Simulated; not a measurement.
# C4H9Cl3Ge: one molecule under many settings, part 2 of 2

Gaussian basis; the settings change from run to run. Earlier steps stand in the parts before.

**7. BLYP/STO-3G**

Set apart from the defaults: a point charge of 2.00 e beside it.

Contents of in.yaml:

```yaml
crystal:
  periodic: [false, false, false]
  atoms:
    - {symbol: C, position_ang: [-0.184246, -1.966970, 0.694279]}
    - {symbol: C, position_ang: [-0.325028, -0.647346, -0.053635]}
    - {symbol: C, position_ang: [-1.507891, 0.152511, 0.470656]}
    - {symbol: C, position_ang: [0.984283, 0.131313, 0.042077]}
    - {symbol: Ge, position_ang: [1.059842, 1.773506, -0.991642]}
    - {symbol: Cl, position_ang: [3.088996, 2.270071, -1.455046]}
    - {symbol: Cl, position_ang: [0.237115, 3.463398, 0.031422]}
    - {symbol: Cl, position_ang: [0.011117, 1.590706, -2.848996]}
    - {symbol: H, position_ang: [-1.097193, -2.560836, 0.607102]}
    - {symbol: H, position_ang: [-0.000087, -1.792077, 1.758648]}
    - {symbol: H, position_ang: [0.644267, -2.562668, 0.303656]}
    - {symbol: H, position_ang: [-0.507016, -0.873615, -1.110537]}
    - {symbol: H, position_ang: [-1.349582, 0.445426, 1.512995]}
    - {symbol: H, position_ang: [-1.679646, 1.063715, -0.107536]}
    - {symbol: H, position_ang: [-2.423200, -0.441411, 0.425152]}
    - {symbol: H, position_ang: [1.200441, 0.419038, 1.076368]}
    - {symbol: H, position_ang: [1.828727, -0.465261, -0.314661]}
basis:
  gaussian: {orbitals: STO-3G, point_charges: [{charge: 2.00, position_ang: [8.015, 0.417, -0.080]}]}
hamiltonian: {xc: {name: BLYP}}
```

Run with:

```sh
$ dft run in.yaml --threads 5 --pin off --events-out ev --progress --plain --max-ram 66560MiB --backend cpu
```

Log:

```text
Functional definition: BLYP
  name "BLYP"
  cite "Becke, Phys. Rev. A 38, 3098 (1988) doi:10.1103/PhysRevA.38.3098"
  cite "Lee, Yang & Parr, Phys. Rev. B 37, 785 (1988) doi:10.1103/PhysRevB.37.785"
  parameter beta = 0.0042
  parameter a = 0.04918
  parameter b = 0.132
  parameter c = 0.2533
  parameter d = 0.349
  exchange = b88_x(beta = beta)
  correlation = lyp_c(a = a, b = b, c = c, d = d)
894 factors; integrals over basis functions are off by at most 4.6e-5 eV
mean field evaluation 1: about -96997.0057 eV, gradient 3.7e2 eV
mean field evaluation 2: about -97151.9262 eV, gradient 1.1e2 eV
mean field evaluation 4: about -97244.2292 eV, gradient 5.8e1 eV
mean field evaluation 8: about -97263.5354 eV, gradient 2.5e0 eV
mean field evaluation 16: about -97263.4328 eV, gradient 6.1e-4 eV
mean field -97263.43282007 eV, -3574.3652286148 hartree, gradient 5.2e-5 eV, S^2 0.000000; 0 other end points of the search recorded, 0 dependent functions left out
reference -97263.43317278 eV, -3574.3652415768 hartree; 58, 58 occupied and 16, 16 virtual orbitals, 894 factors
Total energy: -97263.43317278 eV, -3574.3652415768 hartree
```

Wall time 1.8 s (5 threads of AMD EPYC 7R13, shared host).

**8. B3LYP5/cc-pVTZ-DK**

Changes to in.yaml since step 7:

```diff
@@ -21,3 +21,3 @@
 basis:
-  gaussian: {orbitals: STO-3G, point_charges: [{charge: 2.00, position_ang: [8.015, 0.417, -0.080]}]}
-hamiltonian: {xc: {name: BLYP}}
+  gaussian: {orbitals: cc-pVTZ-DK}
+hamiltonian: {xc: {name: B3LYP5}}
```

Run with:

```sh
$ dft run in.yaml --threads 5 --pin off --events-out ev --progress --plain --max-ram 66560MiB --backend cuda --devices 0, --max-vram 37GiB
```

Log, shortened:

```text
Functional definition: B3LYP5
  name "B3LYP5"
  cite "Stephens, Devlin, Chabalowski & Frisch, J. Phys. Chem. 98, 11623 (1994) doi:10.1021/j100096a001"
  cite "Becke, Phys. Rev. A 38, 3098 (1988) doi:10.1103/PhysRevA.38.3098"
  cite "Lee, Yang & Parr, Phys. Rev. B 37, 785 (1988) doi:10.1103/PhysRevB.37.785"
  cite "Vosko, Wilk & Nusair, Can. J. Phys. 58, 1200 (1980) doi:10.1139/p80-159"
[...]
2488 factors; their error is unknown
[...]
mean field -99090.24449437 eV, -3641.4993193880 hartree, gradient 2.1e-5 eV, S^2 0.000000; 0 other end points of the search recorded, 0 dependent functions left out
reference -99090.24485005 eV, -3641.4993324592 hartree; 58, 58 occupied and 333, 333 virtual orbitals, 2488 factors
Total energy: -99090.24485005 eV, -3641.4993324592 hartree
Relativity: scalar
```

It took 7.5 s on 1 × H100 (card shared with other runs) with 5 threads of AMD EPYC 7R13, shared host; peak host memory 0.92 GiB.

**9. wB97M-V/def2-mTZVP**

This run has atoms shaken by 0.03 Å, a point charge of -1.00 e beside it, the search for lower states set to light.

Contents of in.yaml:

```yaml
crystal:
  periodic: [false, false, false]
  atoms:
    - {symbol: C, position_ang: [-0.166524, -2.038579, 0.742027]}
    - {symbol: C, position_ang: [-0.317974, -0.644921, -0.077531]}
    - {symbol: C, position_ang: [-1.505672, 0.165527, 0.457088]}
    - {symbol: C, position_ang: [0.917249, 0.151112, 0.051334]}
    - {symbol: Ge, position_ang: [1.066609, 1.811881, -1.016910]}
    - {symbol: Cl, position_ang: [3.084857, 2.274621, -1.492358]}
    - {symbol: Cl, position_ang: [0.248732, 3.378482, 0.056277]}
    - {symbol: Cl, position_ang: [-0.009371, 1.578428, -2.823424]}
    - {symbol: H, position_ang: [-1.065309, -2.596763, 0.577297]}
    - {symbol: H, position_ang: [-0.034414, -1.798381, 1.785623]}
    - {symbol: H, position_ang: [0.658049, -2.597690, 0.331190]}
    - {symbol: H, position_ang: [-0.535113, -0.878651, -1.107406]}
    - {symbol: H, position_ang: [-1.392709, 0.488962, 1.533011]}
    - {symbol: H, position_ang: [-1.674139, 1.051545, -0.135451]}
    - {symbol: H, position_ang: [-2.413229, -0.418368, 0.444128]}
    - {symbol: H, position_ang: [1.193005, 0.443229, 1.093322]}
    - {symbol: H, position_ang: [1.824290, -0.484933, -0.283959]}
basis:
  gaussian: {orbitals: def2-mTZVP, point_charges: [{charge: -1.00, position_ang: [5.810, -0.250, 0.332]}]}
hamiltonian: {xc: {name: wB97M-V}}
scf: {lower_state_search: light}
output: {forces: true}
```

Run with:

```sh
$ dft run in.yaml --threads 5 --pin off --events-out ev --progress --plain --max-ram 66560MiB --backend cpu
```

Log, shortened:

```text
Functional definition: wB97M-V
  name "wB97M-V"
  cite "Mardirossian & Head-Gordon, J. Chem. Phys. 144, 214110 (2016) doi:10.1063/1.4952647"
  cite "Becke, J. Chem. Phys. 107, 8554 (1997) doi:10.1063/1.475007"
  cite "Vydrov & Van Voorhis, J. Chem. Phys. 133, 244103 (2010) doi:10.1063/1.3521275"
  # Of w^i u^j: cxij and so on, Table III.
[...]
  gx(w, u) = 1 - cx + cx01*u + cx10*w
  gss(w, u) = css00 + css04*u^4 + css10*w + css20*w^2 + css43*w^4*u^3
  gos(w, u) = cos00 + cos10*w + (cos20 + cos21*u)*w^2 + (cos60 + cos61*u)*w^6
[...]
      + integral(e_c_pw_mod_opposite_spin*gos(b97_w_opposite, b97_u_opposite)) + vv10(b, c)
1923 factors; integrals over basis functions are off by at most 1.1e-3 eV
543 factors; integrals over basis functions are off by at most 5.4e-6 eV
[...]
Atom 7 at    -0.009371     1.578428    -2.823424 Å, force    -0.522387     0.021609    -0.829989 eV/Å
Atom 8 at    -1.065309    -2.596763     0.577297 Å, force    -0.612597    -0.451040     0.155186 eV/Å
Atom 9 at    -0.034414    -1.798381     1.785623 Å, force     0.143905    -0.158397     0.351290 eV/Å
Atom 10 at     0.658049    -2.597690     0.331190 Å, force     0.432290    -0.178446     0.120809 eV/Å
Atom 11 at    -0.535113    -0.878651    -1.107406 Å, force     0.090763    -0.180509    -0.501374 eV/Å
Atom 12 at    -1.392709     0.488962     1.533011 Å, force     0.245750    -0.274392    -1.034915 eV/Å
Atom 13 at    -1.674139     1.051545    -0.135451 Å, force    -0.100753     0.365985    -0.193435 eV/Å
Atom 14 at    -2.413229    -0.418368     0.444128 Å, force    -0.433759    -0.257221    -0.169554 eV/Å
Atom 15 at     1.193005     0.443229     1.093322 Å, force    -0.472185    -0.219752    -0.595248 eV/Å
Atom 16 at     1.824290    -0.484933    -0.283959 Å, force    -1.187291     1.065650     0.423219 eV/Å
Dipole moment:     0.326096    -0.539603     0.345948 e Å
```

It took 22 s on 5 threads of AMD EPYC 7R13, shared host; peak memory 1.1 GiB.

Largest force 3.494 eV/Å, dipole 3.45 D.

**10. B2GP-PLYP/def2-SVPD**

Options: the search for lower states set to light.

Contents of in.yaml:

```yaml
crystal:
  periodic: [false, false, false]
  atoms:
    - {symbol: C, position_ang: [-0.184246, -1.966970, 0.694279]}
    - {symbol: C, position_ang: [-0.325028, -0.647346, -0.053635]}
    - {symbol: C, position_ang: [-1.507891, 0.152511, 0.470656]}
    - {symbol: C, position_ang: [0.984283, 0.131313, 0.042077]}
    - {symbol: Ge, position_ang: [1.059842, 1.773506, -0.991642]}
    - {symbol: Cl, position_ang: [3.088996, 2.270071, -1.455046]}
    - {symbol: Cl, position_ang: [0.237115, 3.463398, 0.031422]}
    - {symbol: Cl, position_ang: [0.011117, 1.590706, -2.848996]}
    - {symbol: H, position_ang: [-1.097193, -2.560836, 0.607102]}
    - {symbol: H, position_ang: [-0.000087, -1.792077, 1.758648]}
    - {symbol: H, position_ang: [0.644267, -2.562668, 0.303656]}
    - {symbol: H, position_ang: [-0.507016, -0.873615, -1.110537]}
    - {symbol: H, position_ang: [-1.349582, 0.445426, 1.512995]}
    - {symbol: H, position_ang: [-1.679646, 1.063715, -0.107536]}
    - {symbol: H, position_ang: [-2.423200, -0.441411, 0.425152]}
    - {symbol: H, position_ang: [1.200441, 0.419038, 1.076368]}
    - {symbol: H, position_ang: [1.828727, -0.465261, -0.314661]}
basis:
  gaussian: {orbitals: def2-SVPD}
hamiltonian: {xc: {name: B2GP-PLYP}}
scf: {lower_state_search: light}
output: {forces: true}
```

Run with:

```sh
$ dft run in.yaml --threads 5 --pin off --events-out ev --progress --plain --max-ram 66560MiB --backend cuda --devices 0, --max-vram 37GiB
```

Log, shortened:

```text
Functional definition: B2GP-PLYP
  name "B2GP-PLYP"
  cite "Karton, Tarnopolsky, Lamère, Schatz & Martin, J. Phys. Chem. A 112, 12868 (2008) doi:10.1021/jp801805p"
  cite "Becke, Phys. Rev. A 38, 3098 (1988) doi:10.1103/PhysRevA.38.3098"
  cite "Lee, Yang & Parr, Phys. Rev. B 37, 785 (1988) doi:10.1103/PhysRevB.37.785"
[...]
2620 factors; integrals over basis functions are off by at most 1.1e-3 eV
[...]
mean field -98314.32167083 eV, -3612.9846815622 hartree, gradient 9.4e-6 eV, S^2 0.000000; 0 other end points of the search recorded, 0 dependent functions left out
28 core orbitals not correlated: weight in the atoms' cores, before any rotation towards them, 1.000 or more for the frozen orbitals, at most 0.000 for the correlated occupied ones
reference -98314.32183242 eV, -3612.9846875005 hartree; 30, 30 occupied and 213, 213 virtual orbitals, 2620 factors
[...]
Atom 7 at     0.011117     1.590706    -2.848996 Å, force    -0.191179    -0.036044    -0.335782 eV/Å
Atom 8 at    -1.097193    -2.560836     0.607102 Å, force    -0.115323    -0.082572    -0.014529 eV/Å
Atom 9 at    -0.000087    -1.792077     1.758648 Å, force     0.024086     0.030041     0.142601 eV/Å
Atom 10 at     0.644267    -2.562668     0.303656 Å, force     0.106827    -0.082148    -0.052599 eV/Å
Atom 11 at    -0.507016    -0.873615    -1.110537 Å, force    -0.024719    -0.033761    -0.122333 eV/Å
Atom 12 at    -1.349582     0.445426     1.512995 Å, force     0.027337     0.037151     0.141001 eV/Å
Atom 13 at    -1.679646     1.063715    -0.107536 Å, force    -0.023164     0.106222    -0.068824 eV/Å
Atom 14 at    -2.423200    -0.441411     0.425152 Å, force    -0.122625    -0.072754    -0.007172 eV/Å
Atom 15 at     1.200441     0.419038     1.076368 Å, force     0.040234     0.027888     0.158657 eV/Å
Atom 16 at     1.828727    -0.465261    -0.314661 Å, force     0.114352    -0.100628    -0.052558 eV/Å
Dipole moment:    -0.130394    -0.571862     0.333896 e Å
```

It took 14 s on 1 × H100 (card shared with other runs) with 5 threads of AMD EPYC 7R13, shared host; peak host memory 2 GiB.

Largest force 0.399 eV/Å, dipole 3.24 D.

**11. The runs in one table**

```csv
level,charge,multiplicity,geometry,functions,energy (eV),time
RPBE/ANO-RCC-VTZP,0,1,relaxed,391,-99098.116,74 s
B3LYP5/def2-TZVPD,-1,2,relaxed,421,-98378.526,21 s
r2SCAN0/ANO-RCC-VTZP,0,1,shaken,391,-99092.601,19 s
PBEsol/cc-pVTZ-DK,0,1,shaken,391,-98938.515,16 s
B3LYP/6-31G*,1,2,shaken,170,-98362.660,80 s
BLYP/STO-3G,0,1,"relaxed, point charge",74,-97263.433,1.8 s
B3LYP5/cc-pVTZ-DK,0,1,relaxed,391,-99090.245,7.5 s
wB97M-V/def2-mTZVP,0,1,"shaken, point charge",205,-98379.780,22 s
B2GP-PLYP/def2-SVPD,0,1,relaxed,271,-98328.727,14 s
```

**12. Summary of results**

What follows sums up all 2 parts.

| quantity | value |
| --- | --- |
| runs | 9 |
| quickest | BLYP/STO-3G, 1.8 s |
| slowest | B3LYP/6-31G*, 80 s |
| spread of total energies, same state and geometry | 769.4 eV |

In words: B3LYP/6-31G* took 44 times as long as BLYP/STO-3G. The jobs differ in tasks and options as well as level. Total energies at one charge and spin differ by 769 eV between levels, so only differences within one level mean anything. Some of these runs are scalar-relativistic and others not, which shifts the totals of all-electron atoms past neon by several eV an atom and more; core potentials, where a basis has them, take the core out of the total altogether. At the PBE0-D4/def2-TZVP geometry and in the same state, the sound runs without point charges leave forces up to 0.40 eV/Å (B2GP-PLYP/def2-SVPD), against 43.3 eV/Å where the atoms were moved.
